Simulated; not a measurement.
**NbTe2: relaxation and properties**

The task, for NbTe2: find the equilibrium cell and see whether it has a gap, which orbitals make up the states near it and how charge is shared.

Method: DFT r2SCAN+D3(BJ), scalar-relativistic, plane waves, PAW.

**What is known from experiment.**

The bulk phase described here is called 1T′ in [1] and 1T″ in [3]; both names denote the same distorted 1T structure. A cell quoted from earlier work holds six formula units, with β = 134.58° and edges of 9.375 Å (c), 3.642 Å (b) and 19.39 Å (a) [1]. A Rietveld whole-pattern fit for vapour-grown crystals gave a = 20.98 Å, b = 3.66 Å, c = 9.65 Å and β = 136.6° [2]. The two cells agree within about 1% in b and in the layer spacing c sin β, but the second has a volume about 8% larger. Its a, c and β are doubtful: preferred orientation made the layer reflections the strongest in the pattern [2], and these fix c sin β but not a. Thermal expansion should make room-temperature cell lengths exceed static ones by a few tenths of a percent.

The in-plane resistivity is 115.5 μΩ cm at 300 K for a crystal chosen for its residual resistance ratio of 20, the top of the range found across several batches [1]. Van der Pauw and Hall measurements on another crystal at room temperature gave 1.74 × 10⁻⁴ Ω cm, with 5.46 × 10²¹ carriers per cm³ [2]. The second resistivity is about half as large again; errors in sample geometry or different defect scattering may contribute. Superconductivity is reported below 0.74 K in earlier work quoted in [1], while [2] quotes an approximate transition temperature of 0.5 K, also from earlier work.

Photoemission at 15 K with 21.2 eV photons, on a crystal with some mixing of in-plane domains, places two flat bands 0.59 and 0.88 eV below the Fermi level at the surface-projected M̄₂ point [3]. A weak Raman band lies at 100.5 cm⁻¹ in the room-temperature spectrum excited at 785 nm; its B_g symmetry was assigned from a lattice-dynamics calculation [2], so the label is not an independent test of theory.

Sources

[1] "Quantum linear magnetoresistance in NbTe2" (2017, arXiv:1706.08661)
[2] "Crystalline structure, electronic and lattice-dynamics properties of NbTe2" (2018, doi:10.1038/s41598-018-35308-4)
[3] "Electronic Landscape of Group-5 Transition Metal Ditellurides $M$Te$_2$ ($M$ = V, Nb, Ta): Multiple Crystal Phases with Local Bonds and Flat Bands" (2024, arXiv:2408.00915)

This is context; the session makes no direct comparison.

## Step 1: Starting point

Symmetry: C2/m, No. 12, monoclinic system. The conventional cell has a = 14.736 Å, b = 3.642 Å, c = 9.375 Å, α = 90.00°, β = 110.41°, γ = 90.00°. Nb (site symmetry m) has 6 Te at 2.69 to 2.90 Å in its first shell of neighbours. Around Nb (site symmetry 2/m) lie 6 Te at 2.84 to 2.88 Å. Te (site symmetry m) has 3 Nb at 2.83 to 2.90 Å in its first shell of neighbours. Around Te (site symmetry m) lie 3 Nb at 2.76 to 2.88 Å. Te (site symmetry m) has 3 Nb at 2.69 to 2.84 Å in its first shell of neighbours.

As a file:

```xyz
9
Lattice="7.3682 -1.8210 0.0000 7.3682 1.8210 0.0000 -3.2700 0.0000 8.7862" Properties=species:S:1:pos:R:3 pbc="T T T"
Nb    2.9918    0.0000    6.2277
Nb    8.4747    0.0000    2.5585
Nb    0.0000    0.0000    0.0000
Te    8.3297    0.0000    5.4545
Te    3.1367    0.0000    3.3317
Te   -0.9556    0.0000    2.7220
Te   12.4220    0.0000    6.0643
Te    1.9236    0.0000    8.7019
Te    9.5429    0.0000    0.0843
```

The structure comes from the Crystallography Open Database.

## Step 2: Quick check of gap, pressure and forces

The input, input.yaml:

```yaml
crystal:
  lattice:
    - [7.3682140811, -1.821, 0.0]
    - [7.3682140811, 1.821, 0.0]
    - [-3.2700039803, 0.0, 8.7862221102]
  atoms:
    - { symbol: Nb, position: [0.3603, 0.3603, 0.7088] }
    - { symbol: Nb, position: [0.6397, 0.6397, 0.2912] }
    - { symbol: Nb, position: [0.0, 0.0, 0.0] }
    - { symbol: Te, position: [0.703, 0.703, 0.6208] }
    - { symbol: Te, position: [0.297, 0.297, 0.3792] }
    - { symbol: Te, position: [0.0039, 0.0039, 0.3098] }
    - { symbol: Te, position: [0.9961, 0.9961, 0.6902] }
    - { symbol: Te, position: [0.3503, 0.3503, 0.9904] }
    - { symbol: Te, position: [0.6497, 0.6497, 0.0096] }
basis:
  ecutwfc: 500
kpoints:
  mp_grid: { grid: [6, 6, 2] }
hamiltonian:
  xc: r2scan
  dispersion: d3bj
scf:
  occupations: { method: gaussian, width: 0.1 }
output:
  forces: true
  stress: true
  eigenvalues: true
```

On the command line:

```sh
$ dft run input.yaml --threads 8 --pin off --max-ram 22528MiB --backend cpu --events-out ev --progress --plain --runs-dir out
```

Standard output, cut to the lines that bear on the results:

```text
Warning: the engine holds no damping parameters fitted to this dispersion correction and functional, so the run takes those fitted to r2scan beside the three-body term, which d3bj leaves out (hamiltonian.dispersion, under Limitations)
Warning: RAYON_NUM_THREADS=8 ignored (pool sized by the plan → 8); use --threads N
[...]
Pseudopotentials: kind: paw
Pseudopotential: Nb, paw, valence charge 13, recommended cutoff 500 eV (meta_gga), Nb.paw
Pseudopotential: Te, paw, valence charge 16, recommended cutoff 500 eV (meta_gga), Te.paw
Functional definition: r2SCAN
[...]
Crystal: 9 atoms, lattice volume = 235.779 Å³
Basis set: ecut = 500 eV, 5995 PW (Γ), FFT grids on a1−a2, a2, a3, exchange–correlation on 108×240×288 points (64 copies of the dense FFT grid, shifted against one another)
Bands: 81, of which v1, the nominal top of the filled ones, is band 68 counted from 1 (67 counted from 0)
Symmetry: 4 space group operations
Space group: C2/m (ITA 12), of the structure as read, at distance tolerance 6.2e-5 Å
k-points: 26 of 72
[...]
SCF iter   1: F=—  HF=-55666.858647 eV  |F-HF|=—  |Δ(HF+E_count)|=         —  Δρ=8.93e-3  dr2=5.01e-1  dr2_τ=5.33e-2  ethr=1.77e-3  ⟨swp⟩=6.6  Hψ=7835  notcnv=0
[...]
SCF iter   8: F=-55666.882493 eV  HF=-55666.882492 eV  |F-HF|=3.37e-8  |Δ(HF+E_count)|=   6.63e-7  Δρ=5.38e-6  dr2=9.07e-8  dr2_τ=3.24e-9  ethr=7.41e-11  ⟨swp⟩=9.5  Hψ=11520  notcnv=0
[...]
SCF converged after 8 iterations
Free energy (F): -55666.882493 eV
[...]
E sigma→0 (E₀):  -55666.872091 eV
Entropy (-TS):   -0.020803 eV (-2.311 meV/atom)
Fermi energy:    11.849411 eV
[...]
--- Forces (eV/Å), atoms counted from 1 ---
  atom   1  Nb     0.18653062     0.00000000     0.30732403
  atom   2  Nb    -0.18653062     0.00000000    -0.30732403
  atom   3  Nb     0.00000000     0.00000000     0.00000000
  atom   4  Te     0.02887225     0.00000000    -0.01686286
  atom   5  Te    -0.02887225     0.00000000     0.01686286
  atom   6  Te     0.26053528     0.00000000    -0.08477238
  atom   7  Te    -0.26053528     0.00000000     0.08477238
  atom   8  Te     0.28586690     0.00000000    -0.19016314
[...]
--- Stress (GPa, compression-positive) ---
       -0.871828       0.000000       0.527679
        0.000000       0.201880       0.000000
        0.527679       0.000000      -0.310965
  P = ⅓ Tr σ = -0.3270 GPa (-3.270 kbar)
--- Band table (eV; the first three rows and the last of 26) ---
[...]
```

Wall time 14 s (8 threads of Arm Neoverse V1, shared host); peak memory 1.9 GiB.

The probe gives pressure -0.3 GPa, largest force 0.36 eV/Å, gap on this mesh none (metal). The gap decides the next run's mesh: 10×10×4 points.

## Step 3: Full relaxation

input.yaml, as its differences from that of step 2:

```diff
@@ -18,3 +18,3 @@
 kpoints:
-  mp_grid: { grid: [6, 6, 2] }
+  mp_grid: { grid: [10, 10, 4] }
 hamiltonian:
@@ -28 +28,6 @@
   eigenvalues: true
+relax:
+  adjacent_minimum: "off"
+  f_tol: 0.005
+  max_steps: 80
+  cell: { stress_tol: 0.05 }
```

On the command line:

```sh
$ dft run input.yaml --threads 8 --pin off --max-ram 22528MiB --backend cpu --events-out ev --progress --plain --runs-dir out
```

Standard output:

```text
Warning: the engine holds no damping parameters fitted to this dispersion correction and functional, so the run takes those fitted to r2scan beside the three-body term, which d3bj leaves out (hamiltonian.dispersion, under Limitations)
Warning: RAYON_NUM_THREADS=8 ignored (pool sized by the plan → 8); use --threads N
basis.fft_grid_basis auto: the FFT boxes are laid along the combinations [[1, -1, 0], [0, 1, 0], [0, 0, 1]] of the cell's own vectors, 3.642, 7.590 and 9.375 Å long. The dense box has 27×60×72 points. Along the cell's own vectors, as sized, it would have 60×60×72, 2.22 times as many. Of the 4 symmetry operations that the crystal satisfies within crystal.symmetry.tolerance (time reversal apart; of a slab, those that keep its plane) the dense box along the cell's own vectors carries 4, and the one as laid loses 2 of those. basis.fft_grid_basis: typed keeps the cell's own vectors: state it where this run's energies or levels are differenced outside the engine with another run's, or held beside a run that keeps those vectors.
Engine: dft, aarch64-unknown-linux-gnu
[... 4 set-up lines as earlier in the session ...]
  parameter k0 = 0.174
  parameter k1 = 0.065
  parameter a1 = 4.9479
  exchange = r2scan_x(k0 = k0, k1 = k1, a1 = a1)
  correlation = r2scan_c
Crystal: 9 atoms, lattice volume = 235.779 Å³
Basis set: ecut = 500 eV, 5995 PW (Γ), FFT grids on a1−a2, a2, a3, exchange–correlation on 108×240×288 points (64 copies of the dense FFT grid, shifted against one another)
Bands: 81, of which v1, the nominal top of the filled ones, is band 68 counted from 1 (67 counted from 0)
[... 2 set-up lines as earlier in the session ...]
k-points: 117 of 400
Non-local potential: Nb, projectors of the file, l = 0: 3, l = 1: 2, l = 2: 2, l = 3: 1
Non-local potential: Te, projectors of the file, l = 0: 2, l = 1: 2, l = 2: 2, l = 3: 2
PAW form: soft (Blöchl's): semilocal exchange-correlation on the pseudo side does not see the compensation charge
PAW frozen core: Nb, regenerated for the run's functional (the file was generated under x = pbe(κ = 0.804, μ = 0.2195149727645171), c = pbe(β = 0.06672455060314922))
PAW frozen core: Te, regenerated for the run's functional (the file was generated under x = pbe(κ = 0.804, μ = 0.2195149727645171), c = pbe(β = 0.06672455060314922))
PAW one-centre angular grid: Nb, 590 points (default); XC on 160 Gauss nodes
PAW one-centre angular grid: Te, 590 points (default); XC on 160 Gauss nodes
Initial density: superposition of atomic densities (neutral atoms: chi_scale 0, normalization atom), corrected by the library's trained network
Initial wavefunctions: pseudopotential atomic-orbital guess
Functional: x = r2scan, c = r2scan; τ floored in thin density (d = 2e-4 eV/Å³)
SCF iter   1: F=—  HF=-55666.843448 eV  |F-HF|=—  |Δ(HF+E_count)|=         —  Δρ=8.95e-3  dr2=5.09e-1  dr2_τ=5.30e-2  ethr=1.77e-3  ⟨swp⟩=6.8  Hψ=35477  notcnv=0
preconditioner: auto → LDOS  [metal: Δε(μ)=0.011 eV  Ē_g=7.342 eV  σ=0.100 eV  W_gap=0.06  n_scr=64 (ndim 8)  ℏωp=17.3 eV  f_vac=0.010  D(μ)=3.56/eV (n_scr^D=12)  β→1.0]
SCF iter   2: F=—  HF=-55666.918199 eV  |F-HF|=—  |Δ(HF+E_count)|=   7.48e-2  Δρ=7.09e-3  dr2=4.54e-1  dr2_τ=4.34e-2  ethr=3.77e-4  ⟨swp⟩=3.0  Hψ=15076  notcnv=0  defer=598
SCF iter   3: F=—  HF=-55666.867563 eV  |F-HF|=—  |Δ(HF+E_count)|=   5.06e-2  Δρ=1.33e-3  dr2=1.07e-2  dr2_τ=2.62e-4  ethr=3.36e-4  ⟨swp⟩=2.1  Hψ=12032  notcnv=0  defer=598
SCF iter   4: F=—  HF=-55666.867682 eV  |F-HF|=—  |Δ(HF+E_count)|=   1.19e-4  Δρ=4.17e-4  dr2=4.56e-4  dr2_τ=2.41e-5  ethr=7.96e-6  ⟨swp⟩=2.3  Hψ=13178  notcnv=0  defer=598
SCF iter   5: F=—  HF=-55666.867692 eV  |F-HF|=—  |Δ(HF+E_count)|=   9.70e-6  Δρ=1.05e-4  dr2=3.99e-5  dr2_τ=2.05e-6  ethr=3.38e-7  ⟨swp⟩=2.0  Hψ=16439  notcnv=0  defer=598
SCF iter   6: F=—  HF=-55666.867894 eV  |F-HF|=—  |Δ(HF+E_count)|=   2.03e-4  Δρ=3.45e-5  dr2=1.71e-6  dr2_τ=1.63e-7  ethr=2.96e-8  ⟨swp⟩=2.0  Hψ=16560  notcnv=0  defer=598
SCF iter   7: F=—  HF=-55666.867898 eV  |F-HF|=—  |Δ(HF+E_count)|=   3.37e-6  Δρ=1.19e-5  dr2=4.03e-7  dr2_τ=1.51e-8  ethr=1.26e-9  ⟨swp⟩=2.0  Hψ=16488  notcnv=0  defer=598
SCF iter   8: F=-55666.867898 eV  HF=-55666.867898 eV  |F-HF|=4.67e-9  |Δ(HF+E_count)|=   3.12e-7  Δρ=3.68e-6  dr2=4.25e-8  dr2_τ=1.98e-9  ethr=7.41e-11  ⟨swp⟩=11.5  Hψ=42224  notcnv=0
SCF 1 converged in 8 iterations: F = -55666.867898 eV  dr2 = 4.25e-8
relax step   1: F+E_penalty+E_count = -55666.86789793 eV  Δ(F+E_penalty+E_count) = +0.000e0 eV  max|allowed force component| = 2.768e-1 eV/Å  Δτ_max = 0.0000 Å  P = -0.359 GPa  Ω = 235.779 Å³  (8 SCF iters, dr2 threshold 1.00e-7 eV, accepted)
[... from here on, the SCF cycles and remarks between the steps are left out ...]
relax step   2: F+E_penalty+E_count = -55666.73585646 eV  Δ(F+E_penalty+E_count) = +1.320e-1 eV  max|allowed force component| = 8.129e-1 eV/Å  Δτ_max = 0.1297 Å  P = +0.975 GPa  Ω = 246.355 Å³  energy of the carried Pulay correction = -2.287e-3 eV  (8 SCF iters, dr2 threshold 9.00e-7 eV, rejected (line search))
relax step   3: F+E_penalty+E_count = -55666.89009252 eV  Δ(F+E_penalty+E_count) = -2.219e-2 eV  max|allowed force component| = 4.885e-2 eV/Å  Δτ_max = 0.0295 Å  P = -0.028 GPa  Ω = 237.817 Å³  energy of the carried Pulay correction = -4.487e-4 eV  (12 SCF iters, accepted)
relax step   4: F+E_penalty+E_count = -55666.89058812 eV  Δ(F+E_penalty+E_count) = -4.956e-4 eV  max|allowed force component| = 1.918e-2 eV/Å  Δτ_max = 0.0041 Å  P = +0.024 GPa  Ω = 237.468 Å³  energy of the carried Pulay correction = -3.722e-4 eV  (5 SCF iters, dr2 threshold 1.49e-7 eV, accepted)
relax step   5: F+E_penalty+E_count = -55666.89012511 eV  Δ(F+E_penalty+E_count) = +4.630e-4 eV  max|allowed force component| = 2.152e-2 eV/Å  Δτ_max = 0.0135 Å  P = -0.016 GPa  Ω = 237.889 Å³  energy of the carried Pulay correction = -4.644e-4 eV  (7 SCF iters, dr2 threshold 2.30e-8 eV, rejected (line search))
relax step   6: F+E_penalty+E_count = -55666.89075115 eV  Δ(F+E_penalty+E_count) = -1.630e-4 eV  max|allowed force component| = 1.002e-3 eV/Å  Δτ_max = 0.0055 Å  P = +0.007 GPa  Ω = 237.501 Å³  energy of the carried Pulay correction = -3.794e-4 eV  (9 SCF iters, accepted)
relax step   7: F+E_penalty+E_count = -55666.89113356 eV  Δ(F+E_penalty+E_count) = -3.824e-4 eV  max|allowed force component| = 1.006e-3 eV/Å  Δτ_max = 0.0000 Å  P = +0.008 GPa  Ω = 237.501 Å³  stress off target by 1.54e-2 GPa  SCF on the basis re-selected at this cell (its energy is not comparable with the rows above)  (5 SCF iters)
basis re-selected at this cell: Δ(F+E_penalty+E_count) = -3.824e-4 eV, ΔP = +0.001 GPa vs the last step (what re-selecting the basis moved, of the pressure what is left beyond the Pulay correction that the steps carried, after the strain that the cell walked since its last selection, with what the two solves' SCF thresholds leave and, on support functions, any second-order correction that the steps lacked; it is no measure of the basis error at this ecutwfc). This SCF's stress stands 1.54e-2 GPa from its target on what of the cell is left free (relax.cell.stress_tol is 5.00e-2 GPa) and its largest allowed force component is 1.01e-3 eV/Å (relax.f_tol is 5.00e-3 eV/Å): within both
SCF converged after 5 iterations
Free energy (F): -55666.891134 eV
Harris-Foulkes:  -55666.891134 eV  (|F-HF|=2.91e-11)
Internal energy: -55666.875595 eV  (E = F + TS)
E sigma→0 (E₀):  -55666.883364 eV
Entropy (-TS):   -0.015539 eV (-1.727 meV/atom)
Fermi energy:    11.748279 eV
--- Per-component energies (eV) ---
  E_band       = -1842.844054
  E_kinetic    = 2263.078724
  E_local      = -9962.302776  (includes V_loc(G=0)·N_el)
  E_nonlocal   = -1502.221304
  E_hartree    = 5664.570593
  E_xc         = -1200.959047
  E_vxc        = -1379.700956  (∫ρ·V_xc dr)
  E_paw        = -37391.153829  (= ΣΔE_a)
  E_vpaw       = -2675.387370  (= ΣTr[D̂ρ^β])
  E_aug_tail   = -0.000220  (compensation charges beyond the density's cutoff)
  E_vtau       = 84.548457  (kinetic-family band-sum trace: ∫τ·v_τ [+ j·A + Jᵃ·Aᵃ] dr)
  E_ewald      = -13536.757645
  E_disp       = -2.261933  (pairwise vdW)
  E_core_change = 1.131841  (= ΣΔE_core)
  E_smearing   = -0.015539  (= −TS)
  E_closure    = 0.000000  (closes the sum)
  Σ components = -55666.891134   (vs F -55666.891134, Δ=0.00e0)
--- Forces (eV/Å), atoms counted from 1 ---
  atom   1  Nb    -0.00080417     0.00000000     0.00057612
  atom   2  Nb     0.00080417    -0.00000000    -0.00057612
  atom   3  Nb     0.00000000     0.00000000     0.00000000
  atom   4  Te    -0.00100560    -0.00000000     0.00065482
  atom   5  Te     0.00100560     0.00000000    -0.00065482
  atom   6  Te     0.00062127    -0.00000000     0.00040307
  atom   7  Te    -0.00062127     0.00000000    -0.00040307
  atom   8  Te    -0.00038839    -0.00000000     0.00029025
  atom   9  Te     0.00038839     0.00000000    -0.00029025
  max |Σ_I F_I| component: 2.71e-19 eV/Å
--- Stress (GPa, compression-positive) ---
        0.002545      -0.000000      -0.001241
       -0.000000       0.007527       0.000000
       -0.001242       0.000000       0.015239
  P = ⅓ Tr σ = 0.0084 GPa (0.084 kbar)
--- Band table (eV; the first three rows and the last of 117) ---
  k-point 0: bands = ["-45.2908", "-45.2874", "-45.2278", "-25.9549", "-25.9509", "-25.9430", "-25.9411", "-25.9051", "-25.9038", "-25.8992", "-25.8964", "-25.8872", "-25.8870", "-25.8810", "-25.8802", "-25.8768", "-25.8761", "-25.8591", "-25.8588", "-25.8585", "-25.8576", "-25.8311", "-25.8304", "-25.7972", "-25.7956", "-25.7935", "-25.7895", "-25.7719", "-25.7661", "-25.7524", "-25.7484", "-25.7414", "-25.7352", "-20.7508", "-20.6850", "-20.6836", "-20.6604", "-20.6602", "-20.6062", "-20.5960", "-20.5637", "-20.4326", "-1.5526", "-0.4052", "-0.2228", "0.2306", "0.2905", "0.7370", "5.7733", "6.7813", "6.8498", "7.0713", "7.6085", "8.0925", "9.0108", "9.1461", "9.4508", "9.5468", "9.9376", "10.4547", "10.5042", "10.6796", "11.0029", "11.1804", "11.1868", "11.2141", "11.5855", "11.9520", "12.3098", "12.4925", "12.6135", "13.5586", "13.5782", "14.1414", "14.3445", "14.4694", "14.7933", "14.9292", "15.1577", "15.3414", "15.7331"]
[... 3 lines left out ...]
--- Relaxed structure (6 steps of the walk, 4 accepted, 1 SCFs on fresh bases) ---
  F+E_penalty+E_count = -55666.89113356 eV   max|allowed force component| = 1.006e-3 eV/Å   (the final SCF, on the basis selected at the relaxed cell)
  cell:  # Å, volume = 237.5012 Å³
    - [7.345263575794643, -1.832973826250443, -0.009055399842513336]
    - [7.345263575794643, 1.832973826250443, -0.009055399842513336]
    - [-3.2706166810935557, 0.0, 8.824105749257631]
  atoms:
    - { symbol: Nb, position: [0.36202161347294215, 0.36202161347294215, 0.7105523536912146] }
    - { symbol: Nb, position: [0.6379783865270579, 0.6379783865270579, 0.2894476463087854] }
    - { symbol: Nb, position: [2.125440150712187e-20, 2.125440150712187e-20, 5.877471754111438e-39] }
    - { symbol: Te, position: [0.7040084584911376, 0.7040084584911376, 0.6192803331944612] }
    - { symbol: Te, position: [0.29599154150886253, 0.29599154150886253, 0.3807196668055386] }
    - { symbol: Te, position: [0.0035486483987498957, 0.0035486483987498957, 0.30720411841614687] }
    - { symbol: Te, position: [0.99645135160125, 0.99645135160125, 0.6927958815838532] }
    - { symbol: Te, position: [0.35119350629162926, 0.35119350629162926, 0.9879146446954609] }
    - { symbol: Te, position: [0.6488064937083706, 0.6488064937083706, 0.012085355304538728] }
```

Wall time 5.6 min (8 threads of Arm Neoverse V1, shared host); peak memory 3 GiB.

Relaxation path:

```csv
step,E - E(step 1) (eV/cell),largest force component (eV/Å),pressure (GPa),volume (Å³)
1,0.0000,0.2768,-0.36,235.78
2,0.1320,0.8129,0.98,246.36
3,-0.0222,0.0489,-0.03,237.82
4,-0.0227,0.0192,0.02,237.47
5,-0.0222,0.0215,-0.02,237.89
6,-0.0229,0.0010,0.01,237.50
7,-0.0232,0.0010,0.01,237.50
```

Step 1 is the start. Step 7 repeats the geometry before it on a plane-wave basis chosen anew for that cell, so its energy need not be comparable with the rows above. Steps 2, 5 were tried and not accepted.

Lengths and angles in the start's conventional setting:

|  | before | after | change |
| --- | --- | --- | --- |
| a (Å) | 14.736 | 14.691 | -0.3 % |
| b (Å) | 3.642 | 3.666 | +0.7 % |
| c (Å) | 9.375 | 9.411 | +0.4 % |
| volume (Å³/atom) | 26.20 | 26.39 | +0.7 % |
| shortest distance (Å) | 2.695 | 2.670 | -0.9 % |
| space group (0.01 Å) | C2/m | C2/m | same |

The run keeps the 4 symmetry operations of the start, so it could not have lowered the symmetry.

(Continued in part 2 of 2.)
